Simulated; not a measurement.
**Nudged elastic band run: Si12BO24**

The input (input.yaml):

```yaml
crystal:
  lattice:
    - [-2.457135, 4.255883, 5.4058]
    - [4.91427, 0.0, 5.4058]
    - [4.91427, 8.511765, 0.0]
  atoms:
    - { symbol: Si, position: [0.16385036, 0.57899307, 0.88394077] }
    - { symbol: Si, position: [0.39131841, 0.92912369, 0.04870109] }
    - { symbol: Si, position: [-0.00897802, 0.00703002, 0.28468783] }
    - { symbol: O, position: [0.37903934, 0.48427737, 0.91821521] }
    - { symbol: O, position: [1.00603798, 0.47594175, 0.02882981], spin: 0.05 }
    - { symbol: O, position: [0.90124649, 0.18885828, 0.36724603] }
    - { symbol: O, position: [0.18208819, 0.04423597, 0.14194442] }
    - { symbol: O, position: [0.5776546, 0.95563194, 0.09109111] }
    - { symbol: O, position: [0.57064874, 0.30574286, 0.12686241] }
    - { symbol: Si, position: [0.09785164, 0.56539407, 0.44395503] }
    - { symbol: Si, position: [0.38617965, 0.9539816, 0.53781735] }
    - { symbol: Si, position: [-0.00441281, 0.02296373, 0.76263002] }
    - { symbol: O, position: [0.32594796, 0.47458364, 0.46202135] }
    - { symbol: O, position: [0.92682192, 0.49531321, 0.5945975] }
    - { symbol: O, position: [0.93088526, 0.20336236, 0.84420034] }
    - { symbol: O, position: [0.1635488, 0.07809083, 0.60633313] }
    - { symbol: O, position: [0.55515622, 0.9901074, 0.59284132] }
    - { symbol: O, position: [0.53422093, 0.32077805, 0.6664166] }
    - { symbol: Si, position: [0.60069817, 0.06721232, 0.20034573] }
    - { symbol: Si, position: [0.86607576, 0.43469972, 0.31701028] }
    - { symbol: Si, position: [0.46922915, 0.51691317, 0.53907025] }
    - { symbol: O, position: [0.82379932, 0.97558624, 0.22482593] }
    - { symbol: O, position: [0.43222737, 0.02733694, 0.3578344] }
    - { symbol: O, position: [0.3802611, 0.71799341, 0.60060625] }
    - { symbol: O, position: [0.67456787, 0.55697568, 0.41878394] }
    - { symbol: O, position: [0.06838521, 0.48992274, 0.31667424] }
    - { symbol: O, position: [0.06044277, 0.80649092, 0.40770361] }
    - { symbol: Si, position: [0.57867249, 0.07985272, 0.7149746] }
    - { symbol: Si, position: [0.9213129, 0.44174093, 0.76907928] }
    - { symbol: Si, position: [0.52459498, 0.51393996, 0.00193739] }
    - { symbol: O, position: [0.80577432, 0.9891843, 0.73218039] }
    - { symbol: O, position: [0.4131582, 0.02368353, 0.87106604] }
    - { symbol: O, position: [0.39748063, 0.69356154, 0.08410173] }
    - { symbol: O, position: [0.71667432, 0.56511928, 0.86111066] }
    - { symbol: O, position: [0.12292423, 0.50444346, 0.76003819] }
    - { symbol: O, position: [0.09359623, 0.81727899, 0.87026916] }
    - { symbol: B, position: [0.82646642, 0.51980921, 0.11752639], spin: 0.12 }
magnetization:
  spin_polarized: true
basis:
  ecutwfc: 420.0
kpoints:
  mp_grid: { grid: [2, 2, 1] }
hamiltonian:
  xc: pbe
  pseudopotentials: { kind: paw, paw: { folder: soft_1 } }
scf:
  occupations: { method: gaussian, width: 0.05 }
  lower_state_search: "off"
neb:
  images: 3
  f_tol: 0.03
  initial_path: idpp
  max_iterations: 80
  optimiser: lbfgs
  final_atoms:
    - { symbol: Si, position: [0.05199172, 0.57733161, 0.96008689] }
    - { symbol: Si, position: [0.45589023, 0.90714638, -0.00232734] }
    - { symbol: Si, position: [-0.02984567, 0.01168009, 0.26863515] }
    - { symbol: O, position: [0.27060273, 0.45566657, 0.98971433] }
    - { symbol: O, position: [0.879662, 0.54061156, 0.11576904] }
    - { symbol: O, position: [0.89151387, 0.20168737, 0.34434193] }
    - { symbol: O, position: [0.25804154, 0.07920446, -0.04633278] }
    - { symbol: O, position: [0.52291141, 0.96393552, 0.11402778] }
    - { symbol: O, position: [0.53583632, 0.30046881, 0.15218393] }
    - { symbol: Si, position: [0.08101162, 0.57624023, 0.45072952] }
    - { symbol: Si, position: [0.43154967, 0.90913961, 0.5535875] }
    - { symbol: Si, position: [0.03241583, 0.00766936, 0.76059889] }
    - { symbol: O, position: [0.29605583, 0.46543154, 0.48946766] }
    - { symbol: O, position: [0.90222895, 0.52630987, 0.60182768] }
    - { symbol: O, position: [0.91302302, 0.19690073, 0.83112916] }
    - { symbol: O, position: [0.25755231, 0.02813354, 0.66798712] }
    - { symbol: O, position: [0.63963942, 0.93711538, 0.563366] }
    - { symbol: O, position: [0.56787543, 0.27913553, 0.64407354] }
    - { symbol: Si, position: [0.56266226, 0.06040682, 0.22315533] }
    - { symbol: Si, position: [0.87324092, 0.4420417, 0.29201745] }
    - { symbol: Si, position: [0.48195014, 0.4892927, 0.53231797] }
    - { symbol: O, position: [0.78535173, 0.95337495, 0.24506839] }
    - { symbol: O, position: [0.40350507, 0.01509568, 0.38526239] }
    - { symbol: O, position: [0.41527855, 0.67603294, 0.60850334] }
    - { symbol: O, position: [0.65447105, 0.5460042, 0.38087182] }
    - { symbol: O, position: [0.05437178, 0.48641429, 0.32903854] }
    - { symbol: O, position: [0.07018461, 0.81417045, 0.3848204] }
    - { symbol: Si, position: [0.68335367, 0.04322597, 0.66695215] }
    - { symbol: Si, position: [0.86727203, 0.43906499, 0.78154051] }
    - { symbol: Si, position: [0.46266781, 0.48629862, 0.02013341] }
    - { symbol: O, position: [0.9233293, 1.0072626, 0.64048073] }
    - { symbol: O, position: [0.62074368, -0.08104255, 0.84087804] }
    - { symbol: O, position: [0.40237552, 0.69090916, 0.07339576] }
    - { symbol: O, position: [0.63448606, 0.51175905, 0.864132] }
    - { symbol: O, position: [0.01599158, 0.51609682, 0.82905708] }
    - { symbol: O, position: [0.04077421, 0.81548033, 0.90312945] }
    - { symbol: B, position: [1.09756694, 1.12519817, 0.05983038] }
  order_check: true
```

Command:

```bash
$ dft run input.yaml --threads 4 --pin off --max-ram 10240MiB --backend cpu --events-out ev --progress --plain --runs-dir out
```

Output, in part (warnings, iteration lines):

```
NEB end point (image 0): max|allowed force component| = 2.780e-2 eV/Å (the criterion of neb.relax_end_points is 1.000e-2)
NEB end point (image 4): max|allowed force component| = 1.068e-2 eV/Å (the criterion of neb.relax_end_points is 1.000e-2)
NEB iter   1: max|band force component| = 4.584e0 eV/Å  barrier→ = 8.5469 eV  barrier← = 9.2979 eV  Δτ_max = 0.0732 Å  (78 SCF iters)
NEB iter   2: max|band force component| = 4.471e0 eV/Å  barrier→ = 7.4300 eV  barrier← = 8.1810 eV  Δτ_max = 0.2000 Å  (35 SCF iters)
NEB iter   3: max|band force component| = 3.629e0 eV/Å  barrier→ = 5.6549 eV  barrier← = 6.4059 eV  Δτ_max = 0.2000 Å  (35 SCF iters)
NEB iter   4: max|band force component| = 5.249e0 eV/Å  barrier→ = 4.7482 eV  barrier← = 5.4992 eV  Δτ_max = 0.0848 Å  (32 SCF iters)
NEB iter   5: max|band force component| = 1.756e0 eV/Å  barrier→ = 4.1662 eV  barrier← = 4.9172 eV  Δτ_max = 0.0402 Å  (31 SCF iters)
NEB iter   6: max|band force component| = 1.561e0 eV/Å  barrier→ = 3.8769 eV  barrier← = 4.6279 eV  Δτ_max = 0.1352 Å  (29 SCF iters)
NEB iter   7: max|band force component| = 1.691e0 eV/Å  barrier→ = 3.3966 eV  barrier← = 4.1476 eV  Δτ_max = 0.0261 Å  (33 SCF iters)
NEB iter   8: max|band force component| = 6.573e-1 eV/Å  barrier→ = 3.2702 eV  barrier← = 4.0212 eV  Δτ_max = 0.0214 Å  (27 SCF iters)
[... lines left out ...]
Error: NEB band did not converge after 80 iterations: max|band force component| = 3.09e-1 eV/Å (threshold 3.0e-2); raise `neb.max_iterations` in a new run, which can start from the last band evaluated (`neb.initial_path`, with `crystal.atoms` and `neb.final_atoms` set to its first and last images), …
```

It did not converge within its limit. The band didn't meet its force threshold, so its energies are provisional: the largest band force was still 0.31 eV/Å, and over the last iterations the top stayed at 2.21 eV. Neighbouring images lie up to 3.4 Å apart, so the band is torn or far too coarse. Limits of this set-up: coarse k mesh, a small cell, in which the defect meets its images, a typed lattice constant that wasn't relaxed here.

Final band (atoms are numbered from 1 in the order of the input):

```json
{"image": "0", "path coordinate (Å)": "0.00", "energy (eV)": "0.00", "Si3–O7 (Å)": "1.63", "O5–B37 (Å)": "1.32", "Si20–B37 (Å)": "1.94"}
{"image": "1", "path coordinate (Å)": "1.82", "energy (eV)": "0.66", "Si3–O7 (Å)": "1.63", "O5–B37 (Å)": "1.35", "Si20–B37 (Å)": "1.90"}
{"image": "2", "path coordinate (Å)": "3.63", "energy (eV)": "1.23", "Si3–O7 (Å)": "1.64", "O5–B37 (Å)": "2.70", "Si20–B37 (Å)": "2.13"}
{"image": "3", "path coordinate (Å)": "5.39", "energy (eV)": "2.20", "Si3–O7 (Å)": "1.86", "O5–B37 (Å)": "3.08", "Si20–B37 (Å)": "3.41"}
{"image": "4", "path coordinate (Å)": "8.83", "energy (eV)": "-0.75", "Si3–O7 (Å)": "3.08", "O5–B37 (Å)": "3.08", "Si20–B37 (Å)": "3.44"}
```

Time of the run: 58 min on 4 threads of Arm Neoverse V1 (shared host), peak memory 2.9 GiB.
